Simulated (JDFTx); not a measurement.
# ZrB (Fm-3m) in JDFTx: reference runs

How does ZrB come out in PBEsol? The cell is run as given and disturbed.

Program: JDFTx 1.7.0 (patched build). These are calculated values, not measurements. Logs are shortened: lines on timing, memory, paths and dates and some standing lists are left out, and cuts for length are marked. The log counts tension as positive stress, the text compression.

### 1 The crystal as given

The structure is cubic, space group Fm-3m (No. 225). Conventional cell: a = 4.650 Å, b = 4.650 Å, c = 4.650 Å, α = 90.00°, β = 90.00°, γ = 90.00°. Zr (site symmetry m-3m) has 6 B at 2.33 Å as nearest neighbours. B (site symmetry m-3m) is surrounded by 6 Zr at 2.33 Å.

### 2 Single point, PBEsol

The input, ZrB.in:

```
lattice \
    0.0000000000     4.3936132398     4.3936132398 \
    4.3936132398     0.0000000000     4.3936132398 \
    4.3936132398     4.3936132398     0.0000000000
coords-type Lattice
ion Zr     0.0000000000     0.0000000000     0.0000000000 1
ion B      0.5000000000     0.5000000000     0.5000000000 1

ion-species pseudo/Zr.upf
ion-species pseudo/B.upf
elec-cutoff 38 304
elec-ex-corr gga-PBEsol
kpoint-folding 10 10 10
elec-smearing Fermi 0.0018374661
elec-n-bands 13
electronic-SCF nIterations 100 energyDiffThreshold 1e-09
electronic-minimize nIterations 30 energyDiffThreshold 1e-7
converge-empty-states yes
forces-output-coords Cartesian

dump-name run.$VAR
dump End Ecomponents EigStats BandEigs Kpoints Forces Stress
```

Potentials or basis: PseudoDojo-SR-PBEsol-0.4.1-standard with smoothed tails.

On the command line:

```sh
$ jdftx -c 1 -i ZrB.in -o ZrB.out
```

Output:

```text
*************** JDFTx 1.7.0 (patched build) ***************

Input parsed successfully to the following command list (including defaults):
[... the input with its defaults ...]

---------- Setting up symmetries ----------

Found 48 point-group symmetries of the bravais lattice
Found 48 space-group symmetries with basis
Applied RMS atom displacement 0 bohrs to make symmetries exact.

---------- Initializing the Grid ----------
R =
[            0      4.39361      4.39361  ]
[      4.39361            0      4.39361  ]
[      4.39361      4.39361            0  ]
unit cell volume = 169.627
G =
[  -0.715036   0.715036   0.715036  ]
[   0.715036  -0.715036   0.715036  ]
[   0.715036   0.715036  -0.715036  ]
Minimum fftbox size, Smin = [  52  52  52  ]
Chosen fftbox size, S = [  54  54  54  ]

---------- Initializing tighter grid for wavefunction operations ----------
R =
[            0      4.39361      4.39361  ]
[      4.39361            0      4.39361  ]
[      4.39361      4.39361            0  ]
unit cell volume = 169.627
G =
[  -0.715036   0.715036   0.715036  ]
[   0.715036  -0.715036   0.715036  ]
[   0.715036   0.715036  -0.715036  ]
Minimum fftbox size, Smin = [  36  36  36  ]
Chosen fftbox size, S = [  36  36  36  ]

---------- Exchange Correlation functional ----------
Initalized PBEsol GGA exchange.
Initalized PBEsol GGA correlation.

---------- Setting up pseudopotentials ----------
Width of ionic core gaussian charges (only for fluid interactions / plotting) set to 0

Reading pseudopotential file 'pseudo/Zr.upf':
  'Zr' pseudopotential, 'PBESOL' functional
  Generated using ONCVPSP code by D. R. Hamann
  12 valence electrons, 4 orbitals, 6 projectors, 1001 radial grid points, with lMax = 2
    4S    l: 0   occupation:  2.0   eigenvalue: -2.001217
    4P    l: 1   occupation:  6.0   eigenvalue: -1.191752
    4D    l: 2   occupation:  2.0   eigenvalue: -0.132729
    5S    l: 0   occupation:  2.0   eigenvalue: -0.164081
  Core radius for overlap checks: 1.48 bohrs.

Reading pseudopotential file 'pseudo/B.upf':
  'B' pseudopotential, 'PBESOL' functional
  Generated using ONCVPSP code by D. R. Hamann
  3 valence electrons, 2 orbitals, 4 projectors, 1001 radial grid points, with lMax = 1
    2S    l: 0   occupation:  2.0   eigenvalue: -0.344017
    2P    l: 1   occupation:  1.0   eigenvalue: -0.130657
  Core radius for overlap checks: 1.18 bohrs.

Initialized 2 species with 2 total atoms.

Folded 1 k-points by 10x10x10 to 1000 k-points.

---------- Setting up k-points, bands, fillings ----------
Reduced to 47 k-points under symmetry.
Computing the number of bands and number of electrons
Calculating initial fillings.
nElectrons:  15.000000   nBands: 13   nStates: 47

----- Setting up reduced wavefunction bases (one per k-point) -----
average nbasis = 1897.725 , ideal nbasis = 1897.863

---------- Setting up ewald sum ----------
Optimum gaussian width for ewald sums = 1.995503 bohr.
Real space sum over 1331 unit cells with max indices [  5  5  5  ]
Reciprocal space sum over 2197 terms with max indices [  6  6  6  ]

---------- Allocating electronic variables ----------
Initializing wave functions:  linear combination of atomic orbitals
Zr pseudo-atom occupations:   s ( 2 2 )  p ( 6 )  d ( 2 )
B pseudo-atom occupations:   s ( 2 )  p ( 1 )
	FillingsUpdate:  mu: +0.547720153  nElectrons: 15.000000
LCAOMinimize: Iter:   0  F: -50.1854543441235919  |grad|_K:  4.222e-03  alpha:  1.000e+00
	FillingsUpdate:  mu: +0.542863419  nElectrons: 15.000000
LCAOMinimize: Iter:   1  F: -50.2252303756199439  |grad|_K:  1.774e-04  alpha:  4.202e-01  linmin:  2.918e-01  cgtest: -8.482e-01
	FillingsUpdate:  mu: +0.542615651  nElectrons: 15.000000
[... 7 lines of inner loops ...]
	FillingsUpdate:  mu: +0.542866121  nElectrons: 15.000000
LCAOMinimize: Iter:   5  F: -50.2253108527702850  |grad|_K:  9.933e-09  alpha:  4.218e-01  linmin: -4.097e-03  cgtest:  4.712e-02
LCAOMinimize: Encountered beta<0, resetting CG.
LCAOMinimize: Converged (|Delta F|<1.000000e-06 for 2 iters).

-------- Electronic minimization -----------
Will mix electronic density at each iteration.
	FillingsUpdate:  mu: +0.542866121  nElectrons: 15.000000
	FillingsUpdate:  mu: +0.538159899  nElectrons: 15.000000
SCF: Cycle:  0   F: -50.257965565100264   dF: -3.265e-02   |Residual|: 2.778e-02   |deigs|: 1.742e-02
	FillingsUpdate:  mu: +0.536143080  nElectrons: 15.000000
SCF: Cycle:  1   F: -50.258508076830815   dF: -5.425e-04   |Residual|: 1.402e-02   |deigs|: 5.956e-03
	FillingsUpdate:  mu: +0.534342935  nElectrons: 15.000000
SCF: Cycle:  2   F: -50.258602204900754   dF: -9.413e-05   |Residual|: 2.426e-03   |deigs|: 4.006e-03
	FillingsUpdate:  mu: +0.534634730  nElectrons: 15.000000
SCF: Cycle:  3   F: -50.258603546077424   dF: -1.341e-06   |Residual|: 1.170e-03   |deigs|: 9.418e-04
	FillingsUpdate:  mu: +0.534478554  nElectrons: 15.000000
SCF: Cycle:  4   F: -50.258604324012332   dF: -7.779e-07   |Residual|: 1.225e-04   |deigs|: 3.300e-04
	FillingsUpdate:  mu: +0.534495569  nElectrons: 15.000000
SCF: Cycle:  5   F: -50.258604383775626   dF: -5.976e-08   |Residual|: 3.539e-05   |deigs|: 9.975e-05
	FillingsUpdate:  mu: +0.534495401  nElectrons: 15.000000
SCF: Cycle:  6   F: -50.258604399545987   dF: -1.577e-08   |Residual|: 1.826e-05   |deigs|: 1.278e-04
	FillingsUpdate:  mu: +0.534497172  nElectrons: 15.000000
SCF: Cycle:  7   F: -50.258604403739831   dF: -4.194e-09   |Residual|: 8.496e-06   |deigs|: 5.675e-05
	FillingsUpdate:  mu: +0.534496140  nElectrons: 15.000000
SCF: Cycle:  8   F: -50.258604405217064   dF: -1.477e-09   |Residual|: 4.840e-06   |deigs|: 6.589e-05
	FillingsUpdate:  mu: +0.534496427  nElectrons: 15.000000
SCF: Cycle:  9   F: -50.258604405570715   dF: -3.537e-10   |Residual|: 1.927e-06   |deigs|: 5.177e-05
	FillingsUpdate:  mu: +0.534496671  nElectrons: 15.000000
SCF: Cycle: 10   F: -50.258604405700979   dF: -1.303e-10   |Residual|: 5.070e-07   |deigs|: 6.233e-05
SCF: Converged (|Delta E|<1.000000e-09 for 2 iters).

Setting wave functions to eigenvectors of Hamiltonian
Converging empty states (this may take a while): |deigs|: 7.900e-04

# Stress tensor in Cartesian coordinates [Eh/a0^3]:
[ -0.000997042            0            0  ]
[            0 -0.000997042            0  ]
[            0            0 -0.000997042  ]

# Ionic positions in lattice coordinates:
ion Zr   0.000000000000000   0.000000000000000   0.000000000000000 1
ion B   0.500000000000000   0.500000000000000   0.500000000000000 1

# Forces in Cartesian coordinates:
force Zr  -0.000000000000000  -0.000000000000000   0.000000000000000 1
force B  -0.000000000000000   0.000000000000000  -0.000000000000000 1

# Energy components:
   Eewald =      -44.3794561833085766
       EH =        6.2347843956462441
     Eloc =      -26.1555184115333077
      Enl =        5.4044532923084443
      Exc =      -11.2759175156825542
 Exc_core =        3.2937114342747096
       KE =       16.6196365887863706
-------------------------------------
     Etot =      -50.2583063995086619
       TS =        0.0002980061923165
-------------------------------------
        F =      -50.2586044057009786

IonicMinimize: Iter:   0  F: -50.258604405700979  |grad|_K:       -nan
IonicMinimize: None of the convergence criteria satisfied after 0 iterations.

#--- Lowdin population analysis ---
# oxidation-state Zr +0.548
# oxidation-state B -0.524

Dumping 'run.eigStats' ...
	eMin: -1.180371 at state 0 ( [ +0.000000 +0.000000 +0.000000 ] spin 0 )
	HOMO: +0.532321 at state 13 ( [ +0.000000 +0.100000 -0.200000 ] spin 0 )
	mu  : +0.534497
	LUMO: +0.535601 at state 36 ( [ +0.100000 +0.300000 +0.500000 ] spin 0 )
	eMax: +1.028537 at state 5 ( [ +0.000000 +0.000000 +0.500000 ] spin 0 )
	HOMO-LUMO gap: +0.003279
	Optical gap  : +0.019313 at state 31 ( [ +0.100000 +0.200000 +0.300000 ] spin 0 )
Done!
```

It took 64 s on 1 thread of AMD EPYC 7R43 (Zen 3), shared host; peak memory 0.1 GiB.

What came out:

```
Free energy            : -1367.6063 eV
Pressure               : 29.3 GPa
Band gap on the k mesh : none (metal or under the smearing width)
Loewdin charges        : Zr +0.55; B -0.52 e
```

Caveat: the pressure on the cell as given is tens of GPa.

### 3 Single point, PBEsol (atoms moved at random, drawn with an rms of 0.05 Å)

Edit ZrB.in of step 2 so:

```diff
@@ -5,4 +5,4 @@
 coords-type Lattice
-ion Zr     0.0000000000     0.0000000000     0.0000000000 1
-ion B      0.5000000000     0.5000000000     0.5000000000 1
+ion Zr    -0.0015920000     0.0098860000     0.0041700000 1
+ion B      0.5024290000     0.4913190000     0.5152160000 1
```

Potentials or basis: PseudoDojo-SR-PBEsol-0.4.1-standard with smoothed tails.

On the command line:

```sh
$ jdftx -c 1 -i ZrB.in -o ZrB.out
```

Output:

```text
*************** JDFTx 1.7.0 (patched build) ***************

Input parsed successfully to the following command list (including defaults):
[... the input with its defaults ...]

---------- Setting up symmetries ----------

Found 48 point-group symmetries of the bravais lattice
Found 1 space-group symmetries with basis
Applied RMS atom displacement 0 bohrs to make symmetries exact.

---------- Initializing the Grid ----------
R =
[            0      4.39361      4.39361  ]
[      4.39361            0      4.39361  ]
[      4.39361      4.39361            0  ]
unit cell volume = 169.627
G =
[  -0.715036   0.715036   0.715036  ]
[   0.715036  -0.715036   0.715036  ]
[   0.715036   0.715036  -0.715036  ]
Minimum fftbox size, Smin = [  52  52  52  ]
Chosen fftbox size, S = [  54  54  54  ]

---------- Initializing tighter grid for wavefunction operations ----------
R =
[            0      4.39361      4.39361  ]
[      4.39361            0      4.39361  ]
[      4.39361      4.39361            0  ]
unit cell volume = 169.627
G =
[  -0.715036   0.715036   0.715036  ]
[   0.715036  -0.715036   0.715036  ]
[   0.715036   0.715036  -0.715036  ]
Minimum fftbox size, Smin = [  36  36  36  ]
Chosen fftbox size, S = [  36  36  36  ]

---------- Exchange Correlation functional ----------
Initalized PBEsol GGA exchange.
Initalized PBEsol GGA correlation.

---------- Setting up pseudopotentials ----------
[... 67 lines left out ...]
	FillingsUpdate:  mu: +0.534668133  nElectrons: 15.000000
SCF: Cycle:  5   F: -50.258125031091481   dF: -8.798e-08   |Residual|: 3.134e-05   |deigs|: 1.443e-04
	FillingsUpdate:  mu: +0.534669149  nElectrons: 15.000000
SCF: Cycle:  6   F: -50.258125049340826   dF: -1.825e-08   |Residual|: 1.857e-05   |deigs|: 1.218e-04
	FillingsUpdate:  mu: +0.534669850  nElectrons: 15.000000
SCF: Cycle:  7   F: -50.258125054300599   dF: -4.960e-09   |Residual|: 9.399e-06   |deigs|: 1.809e-04
	FillingsUpdate:  mu: +0.534668774  nElectrons: 15.000000
SCF: Cycle:  8   F: -50.258125055668849   dF: -1.368e-09   |Residual|: 4.209e-06   |deigs|: 1.224e-04
	FillingsUpdate:  mu: +0.534669007  nElectrons: 15.000000
SCF: Cycle:  9   F: -50.258125056018557   dF: -3.497e-10   |Residual|: 1.670e-06   |deigs|: 7.686e-05
	FillingsUpdate:  mu: +0.534669150  nElectrons: 15.000000
SCF: Cycle: 10   F: -50.258125056122516   dF: -1.040e-10   |Residual|: 4.637e-07   |deigs|: 5.518e-05
SCF: Converged (|Delta E|<1.000000e-09 for 2 iters).

Setting wave functions to eigenvectors of Hamiltonian
Converging empty states (this may take a while): |deigs|: 6.602e-04

# Stress tensor in Cartesian coordinates [Eh/a0^3]:
[ -0.000996905 -2.37137e-06  2.28062e-06  ]
[ -2.37137e-06  -0.00100554  -4.5573e-06  ]
[  2.28062e-06  -4.5573e-06  -0.00100478  ]

# Ionic positions in lattice coordinates:
ion Zr  -0.001592000000000   0.009886000000000   0.004170000000000 1
ion B   0.502429000000000   0.491319000000000   0.515216000000000 1

# Forces in Cartesian coordinates:
force Zr  -0.003320832101454   0.006676604725419  -0.006443575656647 1
force B   0.003321229193060  -0.006676322969982   0.006443530949808 1

# Energy components:
   Eewald =      -44.3752107036433472
       EH =        6.2381530198546988
     Eloc =      -26.1642832229580691
      Enl =        5.4043053556906102
      Exc =      -11.2764131268480803
 Exc_core =        3.2937114337657141
       KE =       16.6218930154777702
-------------------------------------
     Etot =      -50.2578442286607157
       TS =        0.0002808274617984
-------------------------------------
        F =      -50.2581250561225161

IonicMinimize: Iter:   0  F: -50.258125056122516  |grad|_K:  5.690e-03
IonicMinimize: None of the convergence criteria satisfied after 0 iterations.

#--- Lowdin population analysis ---
# oxidation-state Zr +0.548
# oxidation-state B -0.524

Dumping 'run.eigStats' ...
	eMin: -1.180412 at state 0 ( [ +0.000000 +0.000000 +0.000000 ] spin 0 )
	HOMO: +0.533238 at state 184 ( [ +0.200000 +0.300000 +0.200000 ] spin 0 )
	mu  : +0.534669
	LUMO: +0.535459 at state 201 ( [ +0.200000 +0.400000 -0.100000 ] spin 0 )
	eMax: +1.028639 at state 46 ( [ +0.000000 +0.500000 +0.000000 ] spin 0 )
	HOMO-LUMO gap: +0.002221
	Optical gap  : +0.019673 at state 144 ( [ +0.100000 -0.100000 +0.200000 ] spin 0 )
Done!
```

It took 12 min on 1 thread of AMD EPYC 7R43 (Zen 3), shared host; peak memory 0.63 GiB.

Results:

* Free energy: -1367.5933 eV
* Pressure: 29.5 GPa
* Largest force: 0.507 eV/Å
* Band gap on the k mesh: none (metal or under the smearing width)
* Loewdin charges: Zr +0.55; B -0.52 e

Forces in eV/Å, atoms in the order of the input:
```
Zr  -0.171  0.343 -0.331
B    0.171 -0.343  0.331
```

Levels at points of the mesh, in eV from the Fermi level:
```csv
k point,band 5,band 6,band 7,band 8,band 9,band 10,band 11
"(0.00, 0.00, 0.00)",-8.32,1.84,1.86,1.89,3.44,3.55,3.94
"(0.00, 0.00, 0.50)",-4.22,-3.54,-1.41,-1.41,5.76,5.76,7.37
"(0.00, 0.50, 0.00)",-4.23,-3.53,-1.42,-1.42,5.76,5.77,7.37
"(0.00, 0.50, 0.50)",-6.46,-1.18,-0.29,2.56,2.61,5.51,6.93
"(0.50, 0.00, 0.00)",-4.22,-3.55,-1.41,-1.40,5.76,5.76,7.36
"(0.50, 0.00, 0.50)",-6.46,-1.17,-0.29,2.57,2.60,5.51,6.93
"(0.50, 0.50, 0.00)",-6.46,-1.17,-0.29,2.57,2.60,5.51,6.93
"(0.50, 0.50, 0.50)",-4.22,-3.55,-1.41,-1.40,5.76,5.76,7.36
```
